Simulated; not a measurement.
# Li: what a guessed cell relaxes into

Where does this trial cell of Li go when cell and atoms are let free?

Computed with an electronic-structure code (DFT PBE, scalar-relativistic, plane waves, PAW, unless a step's input says otherwise).

2 further runs of the same task are left out: 1 that didn't finish, 1 set aside as unsound or not needed.

**1. The system as given**

The structure is orthorhombic, space group Pnnm (No. 58). The conventional cell has a = 3.765 Å, b = 7.497 Å, c = 5.291 Å, α = 90.00°, β = 90.00°, γ = 90.00°. Around Li (site symmetry m) lie 6 Li at 2.57 to 2.69 Å. Li (site symmetry m) has 6 Li at 2.57 to 2.85 Å as nearest neighbours.

Structure file:

```
Li
1.0
     3.76543    0.00000    0.00000
     0.00000    7.49662    0.00000
     0.00000    0.00000    5.29129
Li
8
Direct
  0.25246 0.62203 0.00000
  0.23023 0.63347 0.50000
  0.74754 0.37797 0.00000
  0.76977 0.36653 0.50000
  0.24754 0.12203 0.50000
  0.26977 0.13347 0.00000
  0.73023 0.86653 0.00000
  0.75246 0.87797 0.50000
```

The cell is invented: 5-, 6-connected net of one element (Pnnm, No. 58). Its size is a rough estimate.

**2. The guess as it stands, on a coarse mesh**

The input, input.yaml:

```yaml
crystal:
  lattice:
    - [3.76543286, 0.0, 0.0]
    - [0.0, 7.49662047, 0.0]
    - [0.0, 0.0, 5.29129397]
  atoms:
    - { symbol: Li, position: [0.252459, 0.622033, 0.0] }
    - { symbol: Li, position: [0.230227, 0.63347101, 0.5] }
    - { symbol: Li, position: [0.747541, 0.377967, 0.0] }
    - { symbol: Li, position: [0.769773, 0.36652899, 0.5] }
    - { symbol: Li, position: [0.247541, 0.122033, 0.5] }
    - { symbol: Li, position: [0.269773, 0.13347101, 0.0] }
    - { symbol: Li, position: [0.730227, 0.86652899, 0.0] }
    - { symbol: Li, position: [0.752459, 0.877967, 0.5] }
basis:
  ecutwfc: 420
kpoints:
  mp_grid: { grid: [4, 2, 4] }
hamiltonian:
  xc: pbe
scf:
  occupations: { method: gaussian, width: 0.1 }
  lower_state_search: "off"
output:
  forces: true
  stress: true
  eigenvalues: true
```

Command:

```console
$ dft run input.yaml --threads 1 --pin off --max-ram 2560MiB --backend cpu --events-out ev --progress --plain --runs-dir out
```

Output, shortened:

```text
Warning: RAYON_NUM_THREADS=1 ignored (pool sized by the plan → 1); use --threads N
[...]
Pseudopotentials: kind: paw
Pseudopotential: Li, paw, valence charge 3, recommended cutoff 420 eV (normal), Li.paw
Functional definition: PBE
[...]
Crystal: 8 atoms, lattice volume = 149.363 Å³
Basis set: ecut = 420 eV, 2917 PW (Γ), exchange–correlation on 54×108×72 points (8 copies of the dense FFT grid, shifted against one another)
Bands: 20, of which v1, the nominal top of the filled ones, is band 12 counted from 1 (11 counted from 0)
Symmetry: 8 space group operations
Space group: Pnnm (ITA 58), of the structure as read, at distance tolerance 5.3e-5 Å
k-points: 18 of 32
[...]
  atom   3  Li     0.06184596     0.02334845     0.00000000
  atom   4  Li    -0.17822524     0.13864868     0.00000000
  atom   5  Li     0.06184596    -0.02334845     0.00000000
  atom   6  Li    -0.17822524    -0.13864868     0.00000000
  atom   7  Li     0.17822524     0.13864868     0.00000000
  atom   8  Li    -0.06184596     0.02334845     0.00000000
[...]
--- Stress (GPa, compression-positive) ---
        0.997863      -0.000000       0.000000
       -0.000000       1.174762       0.000000
        0.000000       0.000000       1.883849
  P = ⅓ Tr σ = 1.3522 GPa (13.522 kbar)
--- Band table (eV; the first three rows and the last of 18) ---
  k-point 0: bands = ["-45.3965", "-45.3725", "-45.3692", "-45.3572", "-45.3428", "-45.3367", "-45.3353", "-45.3123", "-2.3446", "-0.3929", "-0.3792", "0.4855", "2.9720", "3.1166", "3.5849", "4.5556", "4.6156", "4.7642", "4.8043", "7.0001"]
[...]
```

It took 1.8 s on 1 thread of Intel Xeon 6975P-C (Granite Rapids), shared host; peak memory 0.5 GiB.

Read-out: pressure 1.4 GPa, largest force 0.23 eV/Å, gap on this mesh none (metal). The coarse relaxation is skipped.

[end of part 1 of 3]
